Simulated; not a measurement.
# C: a line through an energy map, part 2 of 2

Aim: follow the energy of C (P6_3/mmc, No. 194; 8 atoms in the cell) along one coordinate, amplitude of mode 8 (761 cm⁻¹), with the other held at amplitude of mode 18 (1194 cm⁻¹) = −0.024 Å.

DFT PBE, scalar-relativistic, plane waves, PAW. The steps go on from the part before.

## (7) Grid point (−0.024 Å, −0.024 Å)

A COD entry behind a cell of this session may itself be a prediction, so a difference from it is no test against experiment.

input.yaml reads:

```yaml
crystal:
  lattice:
    - [-2.5116408742, 0.0, 0.0]
    - [0.0, 0.0, -4.1802949113]
    - [0.0, -4.3502896045, 0.0]
  atoms:
    - { symbol: C, position: [0.5191110124, 0.9372685928, 0.1666666667] }
    - { symbol: C, position: [-0.0191110124, 0.9372685928, 0.6666666667] }
    - { symbol: C, position: [0.0, 0.4372685928, 0.3333333333] }
    - { symbol: C, position: [0.5, 0.4372685928, 0.8333333333] }
    - { symbol: C, position: [0.4808889876, 0.5627314072, 0.1666666667] }
    - { symbol: C, position: [0.0191110124, 0.5627314072, 0.6666666667] }
    - { symbol: C, position: [0.0, 0.0627314072, 0.3333333333] }
    - { symbol: C, position: [0.5, 0.0627314072, 0.8333333333] }
basis:
  ecutwfc: 520.0
kpoints:
  mp_grid: { grid: [10, 6, 6] }
hamiltonian:
  xc: pbe
  pseudopotentials: { kind: paw, paw: { folder: soft_1 } }
scf:
  occupations: { method: gaussian, width: 0.05 }
output:
  forces: true
  stress: true
  eigenvalues: true
```

Run with:

```console
dft run input.yaml --threads 2 --pin off --max-ram 4096MiB --backend cpu --events-out ev --progress --plain --runs-dir out
```

Log, cut to the lines that bear on the results:

```text
Warning: RAYON_NUM_THREADS=2 ignored (pool sized by the plan → 2); use --threads N
[...]
Pseudopotentials: kind: paw
Pseudopotential: C, paw, valence charge 4, recommended cutoff 420 eV (normal), <dir>
Functional definition: PBE
[...]
Crystal: 8 atoms, lattice volume = 45.675 Å³
Basis set: ecut = 520 eV, 1235 PW (Γ), exchange–correlation on 40×64×72 points (8 copies of the dense FFT grid, shifted against one another)
Bands: 24, of which v1, the nominal top of the filled ones, is band 16 counted from 1 (15 counted from 0)
Symmetry: 4 space group operations
Space group: Pnc2 (ITA 30), of the structure as read, at distance tolerance 3.6e-5 Å
k-points: 96 of 360 (time reversal used)
[...]
SCF iter   1: F=—  HF=-2008.275986 eV  |F-HF|=—  |Δ(HF+E_count)|=         —  Δρ=1.37e-1  dr2=6.12e0  ethr=3.10e-3  ⟨swp⟩=5.8  Hψ=10707  notcnv=0  defer=4
[...]
SCF iter   7: F=-2006.072067 eV  HF=-2006.072067 eV  |F-HF|=1.09e-8  |Δ(HF+E_count)|=   1.88e-6  Δρ=5.95e-6  dr2=2.19e-8  ethr=3.13e-10  ⟨swp⟩=11.5  Hψ=12179  notcnv=0
[...]
SCF converged after 7 iterations
Free energy (F): -2006.072067 eV
[...]
E sigma→0 (E₀):  -2006.072067 eV
Fermi energy:    15.196569 eV
[...]
--- Forces (eV/Å), atoms counted from 1 ---
  atom   1  C      2.12613093     0.10055758     0.06606453
  atom   2  C     -2.12613093     0.10055758     0.06606453
  atom   3  C      0.89691927    -0.10055603     0.06358948
  atom   4  C     -0.89691927    -0.10055603     0.06358948
  atom   5  C     -2.12613093     0.10055758    -0.06606453
  atom   6  C      2.12613093     0.10055758    -0.06606453
  atom   7  C     -0.89691927    -0.10055603    -0.06358948
  atom   8  C      0.89691927    -0.10055603    -0.06358948
[...]
--- Stress (GPa, compression-positive) ---
        1.217365       0.000000       0.000000
        0.000000       1.012855       0.000000
        0.000000       0.000000       0.285595
  P = ⅓ Tr σ = 0.8386 GPa (8.386 kbar)
--- Band table (eV; the first three rows and the last of 96) ---
[... band rows left out ...]
[...]
```

It took 13 s on 2 threads of Arm Neoverse N1, shared host; peak memory 0.4 GiB.

On the map this point reads 0.20 eV.

## (8) The run at (−0.012 Å, −0.024 Å)

input.yaml reads:

```yaml
crystal:
  lattice:
    - [-2.5116408742, 0.0, 0.0]
    - [0.0, 0.0, -4.1802949113]
    - [0.0, -4.3502896045, 0.0]
  atoms:
    - { symbol: C, position: [0.5143332593, 0.9372685928, 0.1666666667] }
    - { symbol: C, position: [-0.0143332593, 0.9372685928, 0.6666666667] }
    - { symbol: C, position: [0.0047777531, 0.4372685928, 0.3333333333] }
    - { symbol: C, position: [0.4952222469, 0.4372685928, 0.8333333333] }
    - { symbol: C, position: [0.4856667407, 0.5627314072, 0.1666666667] }
    - { symbol: C, position: [0.0143332593, 0.5627314072, 0.6666666667] }
    - { symbol: C, position: [-0.0047777531, 0.0627314072, 0.3333333333] }
    - { symbol: C, position: [0.5047777531, 0.0627314072, 0.8333333333] }
basis:
  ecutwfc: 520.0
kpoints:
  mp_grid: { grid: [10, 6, 6] }
hamiltonian:
  xc: pbe
  pseudopotentials: { kind: paw, paw: { folder: soft_1 } }
scf:
  occupations: { method: gaussian, width: 0.05 }
output:
  forces: true
  stress: true
  eigenvalues: true
```

Run with:

```console
dft run input.yaml --threads 2 --pin off --max-ram 4096MiB --backend cpu --events-out ev --progress --plain --runs-dir out
```

Log, cut to the lines that bear on the results:

```text
Warning: RAYON_NUM_THREADS=2 ignored (pool sized by the plan → 2); use --threads N
[...]
[... 3 set-up lines as earlier in the session ...]
[...]
Crystal: 8 atoms, lattice volume = 45.675 Å³
Basis set: ecut = 520 eV, 1235 PW (Γ), exchange–correlation on 40×64×72 points (8 copies of the dense FFT grid, shifted against one another)
Bands: 24, of which v1, the nominal top of the filled ones, is band 16 counted from 1 (15 counted from 0)
[... 2 set-up lines as earlier in the session ...]
k-points: 96 of 360 (time reversal used)
[...]
SCF iter   1: F=—  HF=-2008.325826 eV  |F-HF|=—  |Δ(HF+E_count)|=         —  Δρ=1.37e-1  dr2=6.13e0  ethr=3.10e-3  ⟨swp⟩=5.8  Hψ=10677  notcnv=0  defer=4
[...]
SCF iter   7: F=-2006.116297 eV  HF=-2006.116297 eV  |F-HF|=2.44e-8  |Δ(HF+E_count)|=   1.73e-6  Δρ=9.69e-6  dr2=1.45e-8  ethr=3.13e-10  ⟨swp⟩=9.5  Hψ=11853  notcnv=0
[...]
SCF converged after 7 iterations
Free energy (F): -2006.116297 eV
[...]
E sigma→0 (E₀):  -2006.116297 eV
Fermi energy:    15.201791 eV
[...]
--- Forces (eV/Å), atoms counted from 1 ---
  atom   1  C      1.81896485     0.09601898     0.06214813
  atom   2  C     -1.81896485     0.09601898     0.06214813
  atom   3  C      1.20498644    -0.09601790     0.06091436
  atom   4  C     -1.20498644    -0.09601790     0.06091436
  atom   5  C     -1.81896485     0.09601898    -0.06214813
  atom   6  C      1.81896485     0.09601898    -0.06214813
  atom   7  C     -1.20498644    -0.09601790    -0.06091436
  atom   8  C      1.20498644    -0.09601790    -0.06091436
[...]
--- Stress (GPa, compression-positive) ---
        1.394524       0.000000       0.000000
        0.000000       0.969982       0.000000
        0.000000       0.000000       0.255969
  P = ⅓ Tr σ = 0.8735 GPa (8.735 kbar)
--- Band table (eV; the first three rows and the last of 96) ---
[... band rows left out ...]
[...]
```

Run time: 13 s. Hardware: 2 threads of Arm Neoverse N1, shared host; peak memory 0.4 GiB.

That is 0.16 eV from the zero.

## (9) What came out

This closing draws on all 2 parts.

```
amplitude of mode 8 (761 cm⁻¹), largest displacement (Å)  step  energy (eV)  slope (eV per Å)  pressure (GPa)  band gap on the k-mesh (eV)  largest force on an atom (eV/Å)
                                                  −0.060     3         0.51             −12.4            0.62                        3.250                             3.06
                                                  −0.048     4         0.38              −9.9            0.71                        3.296                             2.75
                                                  −0.036     6         0.28              −7.4            0.78                        3.332                             2.44
                                                  −0.024     7         0.20              −4.9            0.84                        3.358                             2.13
                                                  −0.012     8         0.16              −2.5            0.87                        3.365                             1.82
                                                   0.000     –         0.15               0.0            0.88                        3.354                             1.52
                                                   0.012     –         0.16               2.5            0.87                        3.365                             1.82
                                                   0.024     –         0.20               4.9            0.84                        3.358                             2.13
                                                   0.036     –         0.28               7.4            0.78                        3.332                             2.44
                                                   0.048     –         0.38               9.9            0.71                        3.296                             2.75
                                                   0.060     –         0.51              12.4            0.62                        3.250                             3.06
```

Energies count from the relaxed high-symmetry cell. Rows without a step come from runs not printed here or follow by symmetry. Slopes come from the forces (and the stress, where the cell changes), not from differences of energies.

```tsv
run	outcome
step 5, run with occupations.method methfessel_paxton, ecutwfc left out (against step 4)	+1.6 meV/atom
```

Of the points computed the energy is lowest at 0.000 Å, 0.15 eV from the zero. Energies and slopes round the minimum, fitted together, put the minimum at 0.0000 Å, with a curvature of about 200 eV per Å². The highest point computed, at −0.060 Å, lies 0.37 eV above the lowest. This is one cut through a surface in two coordinates; the map's lowest point lies off it. A rigid map gives upper bounds: relaxing the other coordinates can only lower a point.

The gaps are Kohn-Sham values of a semilocal functional, not quasiparticle or optical gaps. Such gaps usually fall short of the measured ones.
